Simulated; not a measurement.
# Cr3Fe: magnetic order and moments, part 2 of 4

Aim, for Cr3Fe: make a base run at the listed cell, then find which magnetic order is lowest.

DFT PBE, scalar-relativistic, plane waves, PAW. Earlier steps stand in the parts before.

### Step 5. Magnetic start: ferromagnetic

Input file input.yaml:

```yaml
crystal:
  lattice:
    - [-1.69306715, 1.69306715, 4.03605746]
    - [1.69306715, -1.69306715, 4.03605746]
    - [1.69306715, 1.69306715, -4.03605746]
  atoms:
    - { symbol: Cr, position: [0.5, 0.5, 0.0] }
    - { symbol: Cr, position: [0.75, 0.25, 0.5] }
    - { symbol: Cr, position: [0.25, 0.75, 0.5] }
    - { symbol: Fe, position: [0.0, 0.0, 0.0], spin: 4.0 }
basis:
  ecutwfc: 420
kpoints:
  mp_grid: { grid: [18, 18, 18] }
hamiltonian:
  xc: pbe
scf:
  occupations: { method: gaussian, width: 0.1 }
  lower_state_search: "off"
output:
  forces: true
  stress: true
  eigenvalues: true
  populations: true
magnetization:
  spin_polarized: true
```

On the command line:

```console
dft run input.yaml --threads 1 --pin off --max-ram 2560MiB --backend cpu --events-out ev --progress --plain --runs-dir out
```

Log:

```text
Warning: RAYON_NUM_THREADS=1 ignored (pool sized by the plan → 1); use --threads N
Engine: dft, aarch64-unknown-linux-gnu
Pseudopotentials: kind: paw
Pseudopotential: Cr, paw, valence charge 14, recommended cutoff 420 eV (normal), Cr.paw
Pseudopotential: Fe, paw, valence charge 16, recommended cutoff 420 eV (normal), Fe.paw
Functional definition: PBE
  parameter kappa = 0.804
  parameter beta = 0.06672455060314922
  exchange = pbe_x(kappa = kappa, mu = beta*pi^2/3)
  correlation = pbe_c(beta = beta)
Crystal: 4 atoms, lattice volume = 46.277 Å³
Basis set: ecut = 420 eV, 901 PW (Γ), exchange–correlation on 64×64×64 points (8 copies of the dense FFT grid, shifted against one another)
Bands: 38, of which v1, the nominal top of the filled ones, is band 29 counted from 1 (28 counted from 0)
Symmetry: 16 space group operations
Space group: I4/mmm (ITA 139), of the structure as read, at distance tolerance 3.6e-5 Å
Magnetic group: BNS 139.531 (UNI 1191), of the structure as read, at distance tolerance 3.6e-5 Å
k-points: 480 of 5832
Non-local potential: Cr, projectors of the file, l = 0: 3, l = 1: 2, l = 2: 3, l = 3: 1
Non-local potential: Fe, projectors of the file, l = 0: 3, l = 1: 2, l = 2: 3, l = 3: 1
PAW form: soft (Blöchl's): semilocal exchange-correlation on the pseudo side does not see the compensation charge
PAW one-centre angular grid: Cr, 590 points (default); XC on 64 Gauss nodes
PAW one-centre angular grid: Fe, 590 points (default); XC on 64 Gauss nodes
Initial density: superposition of atomic densities (chi_scale 0.1, normalization cell)
Starting moments: Σ|m| = 4 μB on 1 of 4 sites
Initial wavefunctions: pseudopotential atomic-orbital guess
Functional: x = pbe(κ = 0.804, μ = 0.2195149727645171), c = pbe(β = 0.06672455060314922)
SCF iter   1: F=—  HF=-14621.283074 eV  |F-HF|=—  |Δ(HF+E_count)|=         —  Δρ=3.07e-1 (↑1.51e-1 ↓3.07e-1)  dr2=8.12e1  dr2_m=9.31e0  M=1.265 μB ∫|m|=1.516 μB  β_m=0.30  ethr=3.10e-3  ⟨swp⟩=3.5  Hψ=111476  notcnv=0
preconditioner: auto → Kerker (q_TF=auto, 2.833 Å⁻¹)  [metal: Δε(μ)=0.001 eV  Ē_g=5.524 eV  σ=0.100 eV  W_gap=0.01  n_scr=14 (ndim 8)  ℏωp=27.8 eV  f_vac=0.000  D(μ)=4.26/eV (n_scr^D=52)]
spin=Collinear: Kerker preconditioning applied to the charge; magnetization (m = ρ↑ − ρ↓) channel mixes plain (no charge-response kernel on spin).
SCF iter   2: F=—  HF=-14616.722171 eV  |F-HF|=—  |Δ(HF+E_count)|=    4.56e0  Δρ=2.64e-1 (↑2.64e-1 ↓1.05e-1)  dr2=5.26e1  dr2_m=3.54e0  M=2.182 μB ∫|m|=2.881 μB  β_m=0.30  ethr=3.10e-3  ⟨swp⟩=3.8  Hψ=87727  notcnv=0  defer=2065
SCF iter   3: F=—  HF=-14613.199265 eV  |F-HF|=—  |Δ(HF+E_count)|=    3.52e0  Δρ=1.08e-1 (↑8.06e-2 ↓1.08e-1)  dr2=7.29e0  dr2_m=2.43e0  M=2.445 μB ∫|m|=2.762 μB  β_m=0.30  ethr=3.10e-3  ⟨swp⟩=3.3  Hψ=97154  notcnv=0  defer=1774
SCF iter   4: F=—  HF=-14612.479586 eV  |F-HF|=—  |Δ(HF+E_count)|=   7.20e-1  Δρ=7.79e-2 (↑7.79e-2 ↓6.54e-2)  dr2=6.11e0  dr2_m=1.07e0  M=2.788 μB ∫|m|=3.112 μB  β_m=0.30  ethr=3.10e-3  ⟨swp⟩=2.8  Hψ=77954  notcnv=0  defer=1614
SCF iter   5: F=—  HF=-14612.197689 eV  |F-HF|=—  |Δ(HF+E_count)|=   2.82e-1  Δρ=5.84e-2 (↑5.84e-2 ↓5.17e-2)  dr2=1.83e-1  dr2_m=1.19e0  M=2.744 μB ∫|m|=3.122 μB  β_m=0.30  ethr=3.10e-3  ⟨swp⟩=2.5  Hψ=51603  notcnv=0  defer=1507
SCF iter   6: F=—  HF=-14612.382551 eV  |F-HF|=—  |Δ(HF+E_count)|=   1.85e-1  Δρ=5.60e-2 (↑4.67e-2 ↓5.60e-2)  dr2=4.04e-1  dr2_m=1.05e0  M=2.601 μB ∫|m|=2.947 μB  β_m=0.30  ethr=3.16e-4  ⟨swp⟩=3.0  Hψ=70777  notcnv=0  defer=1496
SCF iter   7: F=—  HF=-14612.423944 eV  |F-HF|=—  |Δ(HF+E_count)|=   4.14e-2  Δρ=4.00e-2 (↑3.55e-2 ↓4.00e-2)  dr2=1.45e-2  dr2_m=6.02e-1  M=2.557 μB ∫|m|=2.902 μB  β_m=0.30  ethr=3.16e-4  ⟨swp⟩=2.4  Hψ=61289  notcnv=0  defer=1469
Mixer restart at iter 7: flushing history
spin-set hold released at iteration 7 (the charge has settled, or the pull on large starting moments outlasts its swing): the magnetisation degrees of freedom join the quasi-Newton model from the next iteration; the mixer history was flushed
SCF iter   8: F=—  HF=-14612.485517 eV  |F-HF|=—  |Δ(HF+E_count)|=   6.16e-2  Δρ=3.36e-2 (↑3.13e-2 ↓3.36e-2)  dr2=1.26e-2  dr2_m=4.45e-1  M=2.482 μB ∫|m|=2.822 μB  β_m=0.43  ethr=2.50e-5  ⟨swp⟩=1.9  Hψ=48468  notcnv=0  defer=1448
SCF iter   9: F=—  HF=-14612.730830 eV  |F-HF|=—  |Δ(HF+E_count)|=   2.45e-1  Δρ=3.63e-2 (↑3.63e-2 ↓3.29e-2)  dr2=2.48e0  dr2_m=1.02e-1  M=2.293 μB ∫|m|=2.541 μB  β_m=0.19  ethr=2.17e-5  ⟨swp⟩=3.2  Hψ=79268  notcnv=0  defer=1425  recentre
SCF iter  10: F=—  HF=-14612.600542 eV  |F-HF|=—  |Δ(HF+E_count)|=   1.30e-1  Δρ=1.98e-2 (↑1.75e-2 ↓1.98e-2)  dr2=1.20e-2  dr2_m=1.46e-1  M=2.282 μB ∫|m|=2.575 μB  β_m=0.48  ethr=2.17e-5  ⟨swp⟩=2.4  Hψ=76670  notcnv=0  defer=1398
SCF iter  11: F=—  HF=-14612.660263 eV  |F-HF|=—  |Δ(HF+E_count)|=   5.97e-2  Δρ=1.20e-2 (↑1.20e-2 ↓9.54e-3)  dr2=1.87e-1  dr2_m=2.63e-3  M=2.049 μB ∫|m|=2.255 μB  β_m=0.40  ethr=2.07e-5  ⟨swp⟩=2.4  Hψ=73000  notcnv=0  defer=1388
SCF iter  12: F=—  HF=-14612.651735 eV  |F-HF|=—  |Δ(HF+E_count)|=   8.53e-3  Δρ=5.41e-3 (↑3.51e-3 ↓5.41e-3)  dr2=1.18e-2  dr2_m=7.09e-3  M=2.031 μB ∫|m|=2.234 μB  β_m=0.62  ethr=2.07e-5  ⟨swp⟩=2.1  Hψ=63440  notcnv=0  defer=1370
SCF iter  13: F=—  HF=-14612.655370 eV  |F-HF|=—  |Δ(HF+E_count)|=   3.63e-3  Δρ=2.16e-3 (↑2.08e-3 ↓2.16e-3)  dr2=2.69e-3  dr2_m=1.24e-3  M=1.987 μB ∫|m|=2.131 μB  β_m=0.71  ethr=2.04e-5  ⟨swp⟩=2.0  Hψ=51437  notcnv=0  defer=1367
SCF iter  14: F=—  HF=-14612.655872 eV  |F-HF|=—  |Δ(HF+E_count)|=   5.02e-4  Δρ=1.65e-3 (↑1.65e-3 ↓5.18e-4)  dr2=1.06e-3  dr2_m=4.56e-4  M=2.000 μB ∫|m|=2.135 μB  β_m=0.85  ethr=4.63e-6  ⟨swp⟩=2.0  Hψ=43162  notcnv=0  defer=1367
SCF iter  15: F=—  HF=-14612.656114 eV  |F-HF|=—  |Δ(HF+E_count)|=   2.42e-4  Δρ=9.68e-4 (↑9.68e-4 ↓9.64e-4)  dr2=1.18e-3  dr2_m=1.68e-4  M=2.011 μB ∫|m|=2.144 μB  β_m=0.91  ethr=1.83e-6  ⟨swp⟩=2.0  Hψ=46802  notcnv=0  defer=1367
SCF iter  16: F=—  HF=-14612.656132 eV  |F-HF|=—  |Δ(HF+E_count)|=   1.75e-5  Δρ=3.50e-4 (↑3.50e-4 ↓3.30e-4)  dr2=5.28e-5  dr2_m=3.17e-5  M=2.019 μB ∫|m|=2.149 μB  β_m=0.93  ethr=1.83e-6  ⟨swp⟩=2.0  Hψ=46852  notcnv=0  defer=1367
SCF iter  17: F=—  HF=-14612.656169 eV  |F-HF|=—  |Δ(HF+E_count)|=   3.68e-5  Δρ=5.01e-4 (↑5.00e-4 ↓5.01e-4)  dr2=4.68e-4  dr2_m=8.42e-6  M=2.025 μB ∫|m|=2.154 μB  β_m=0.93  ethr=9.11e-8  ⟨swp⟩=2.0  Hψ=64357  notcnv=0  defer=1368
SCF iter  18: F=—  HF=-14612.656176 eV  |F-HF|=—  |Δ(HF+E_count)|=   7.64e-6  Δρ=5.03e-4 (↑5.03e-4 ↓3.93e-4)  dr2=4.76e-4  dr2_m=2.58e-6  M=2.026 μB ∫|m|=2.155 μB  β_m=0.64  ethr=9.11e-8  ⟨swp⟩=2.1  Hψ=50105  notcnv=0  defer=1368
SCF iter  19: F=—  HF=-14612.656154 eV  |F-HF|=—  |Δ(HF+E_count)|=   2.27e-5  Δρ=9.17e-5 (↑8.37e-5 ↓9.17e-5)  dr2=1.42e-5  dr2_m=3.69e-7  M=2.026 μB ∫|m|=2.154 μB  β_m=0.71  ethr=9.11e-8  ⟨swp⟩=2.0  Hψ=46732  notcnv=0  defer=1362
SCF iter  20: F=—  HF=-14612.656154 eV  |F-HF|=—  |Δ(HF+E_count)|=   4.63e-8  Δρ=5.16e-5 (↑4.20e-5 ↓5.16e-5)  dr2=3.67e-6  dr2_m=8.37e-8  M=2.026 μB ∫|m|=2.154 μB  β_m=0.85  ethr=2.45e-8  ⟨swp⟩=1.0  Hψ=35173  notcnv=0  defer=1363
SCF iter  21: F=—  HF=-14612.656154 eV  |F-HF|=—  |Δ(HF+E_count)|=   2.24e-9  Δρ=2.10e-5 (↑1.36e-5 ↓2.10e-5)  dr2=5.69e-7  dr2_m=2.18e-8  M=2.026 μB ∫|m|=2.155 μB  β_m=0.93  ethr=6.33e-9  ⟨swp⟩=1.5  Hψ=36224  notcnv=0  defer=1363
SCF iter  22: F=—  HF=-14612.656154 eV  |F-HF|=—  |Δ(HF+E_count)|=   1.06e-8  Δρ=1.11e-5 (↑6.29e-6 ↓1.11e-5)  dr2=1.39e-7  dr2_m=5.60e-9  M=2.026 μB ∫|m|=2.155 μB  β_m=0.84  ethr=9.80e-10  ⟨swp⟩=1.0  Hψ=35129  notcnv=0  defer=1363
iter 23 met the thresholds in force, and the SCF goes on: an eigenvalue changes by 0.92 meV, over its tolerance of 0.50 meV (output.eigenvalues, Limitations)
SCF iter  23: F=-14612.656154 eV  HF=-14612.656154 eV  |F-HF|=2.59e-8  |Δ(HF+E_count)|=   4.59e-9  Δρ=4.15e-6 (↑3.30e-6 ↓4.15e-6)  dr2=2.74e-8  dr2_m=1.75e-10  M=2.026 μB ∫|m|=2.155 μB  β_m=0.84  ethr=1.72e-10  ⟨swp⟩=8.2  Hψ=120107  notcnv=0
SCF iter  24: F=-14612.656154 eV  HF=-14612.656154 eV  |F-HF|=3.31e-9  |Δ(HF+E_count)|=  9.60e-10  Δρ=1.39e-6 (↑1.39e-6 ↓1.30e-6)  dr2=3.44e-9  dr2_m=3.93e-11  M=2.027 μB ∫|m|=2.155 μB  ethr=4.73e-11  ⟨swp⟩=1.0  Hψ=75435  notcnv=0
SCF 1 converged in 24 iterations: F = -14612.656154 eV  dr2 = 3.44e-9
SCF converged after 24 iterations
an eigenvalue changed by more than its tolerance at an iteration that met the thresholds in force, so the SCF went on 1 time: the last check found none over its tolerance
Magnetization: 2.0265 μB (30.0133 up, 27.9867 down)
Absolute magnetization: 2.1764 μB (∫|ρ↑−ρ↓|, with the PAW one-centre terms)
Spin contamination: 0.1514 ħ² per cell (⟨S²⟩ above its minimum at these occupations)
Per-site moments (μB) at R_I (Å): [(0.26504280466288094, 0.987672891784575), (0.10073775735274533, 0.987672891784575), (0.10073775735274546, 0.987672891784575), (1.5091139052317684, 0.987672891784575)]
Free energy (F): -14612.656154 eV
Harris-Foulkes:  -14612.656154 eV  (|F-HF|=3.31e-9)
Internal energy: -14612.632897 eV  (E = F + TS)
E sigma→0 (E₀):  -14612.644525 eV
Entropy (-TS):   -0.023257 eV (-5.814 meV/atom)
Fermi energy:    19.100951 eV
--- Per-component energies (eV) ---
  E_band       = -649.984165
  E_kinetic    = 1383.127677
  E_local      = -5662.247075  (includes V_loc(G=0)·N_el)
  E_nonlocal   = 451.809596
  E_hartree    = 2440.634071
  E_xc         = -538.890795
  E_vxc        = -689.019227  (∫ρ·V_xc dr)
  E_paw        = -4949.562976  (= ΣΔE_a)
  E_vpaw       = -1014.923545  (= ΣTr[D̂ρ^β])
  E_aug_tail   = 0.001969  (compensation charges beyond the density's cutoff)
  E_ewald      = -7737.505363
  E_smearing   = -0.023257  (= −TS)
  E_closure    = -0.000000  (closes the sum)
  Σ components = -14612.656154   (vs F -14612.656154, Δ=0.00e0)
--- Forces (eV/Å), atoms counted from 1 ---
  atom   1  Cr     0.00000000     0.00000000    -0.00000000
  atom   2  Cr     0.00000000     0.00000000     0.00000000
  atom   3  Cr     0.00000000     0.00000000     0.00000000
  atom   4  Fe    -0.00000000     0.00000000     0.00000000
  max |Σ_I F_I| component: 6.94e-18 eV/Å
--- Stress (GPa, compression-positive) ---
        2.294727       0.000000      -0.000000
        0.000000       2.294727      -0.000000
        0.000000       0.000000      -3.491412
  P = ⅓ Tr σ = 0.3660 GPa (3.660 kbar)
--- Band table (eV; the first three rows and the last of 960) ---
  k-point 0 ↑: bands = ["-68.8260", "-52.7232", "-52.6046", "-52.4128", "-34.8920", "-34.8920", "-34.8524", "-24.2537", "-24.2429", "-24.2429", "-24.0354", "-24.0354", "-23.8003", "-23.7295", "-23.5317", "-23.5317", "11.0229", "14.4568", "14.8141", "15.2573", "15.3493", "16.5121", "16.5121", "16.9969", "17.3218", "17.3218", "18.0406", "18.5718", "18.5718", "19.3896", "19.8742", "19.8743", "19.8962", "21.0837", "21.0837", "21.2552", "21.3224", "22.4946"]
  k-point 1 ↑: bands = ["-68.8259", "-52.7208", "-52.6034", "-52.4164", "-34.8923", "-34.8917", "-34.8524", "-24.2714", "-24.2243", "-24.2202", "-24.0400", "-24.0374", "-23.7988", "-23.7309", "-23.5572", "-23.5297", "11.1173", "14.5248", "14.8704", "15.3238", "15.3974", "16.4490", "16.5521", "17.0422", "17.1872", "17.3785", "18.0906", "18.4980", "18.5750", "19.4283", "19.4942", "19.8307", "19.8946", "21.0715", "21.1450", "21.2601", "21.5719", "22.3349"]
  k-point 2 ↑: bands = ["-68.8258", "-52.7139", "-52.5994", "-52.4269", "-34.8932", "-34.8911", "-34.8522", "-24.2950", "-24.1979", "-24.1546", "-24.0529", "-24.0428", "-23.7947", "-23.7356", "-23.6303", "-23.5240", "11.3954", "14.7144", "15.0370", "15.5212", "15.5424", "16.2710", "16.6593", "16.8492", "17.1892", "17.5439", "18.1812", "18.2924", "18.5944", "18.8752", "19.4959", "19.7085", "19.9126", "20.8823", "21.0255", "21.0850", "21.9389", "22.4558"]
  k-point 479 ↓: bands = ["-67.0764", "-52.5379", "-52.3705", "-52.2933", "-33.2083", "-33.2083", "-33.0954", "-24.1441", "-24.1441", "-23.9115", "-23.7599", "-23.7599", "-23.7140", "-23.5854", "-23.4051", "-23.4051", "13.2935", "13.5565", "14.6945", "14.8846", "15.7527", "15.7527", "16.3829", "16.4646", "17.9222", "17.9454", "19.9954", "19.9954", "20.3040", "20.3040", "20.8912", "20.9236", "21.0303", "21.0303", "21.2683", "21.4880", "21.7642", "22.5570"]
--- Löwdin populations: 4 sites ---
  site symbol       q [e]    m [muB]
     0     Cr     13.9254     0.2888
     1     Cr     13.9505     0.1063
     2     Cr     13.9505     0.1063
     3     Fe     15.6841     1.5401
  spilling = 0.008438 (of n_electrons = 58.000000)
```

It took 4.5 min on 1 thread of Arm Neoverse V1, shared host; peak memory 1.2 GiB.

Read-out: -3653.1611 eV/atom at zero smearing, pressure 0.37 GPa and no gap on the mesh. Site moments in spheres: Cr +0.27, Cr +0.10 (×2), Fe +1.51 μB; cell moment 2.03 μB.

(Part 2 of 4 ends here.)
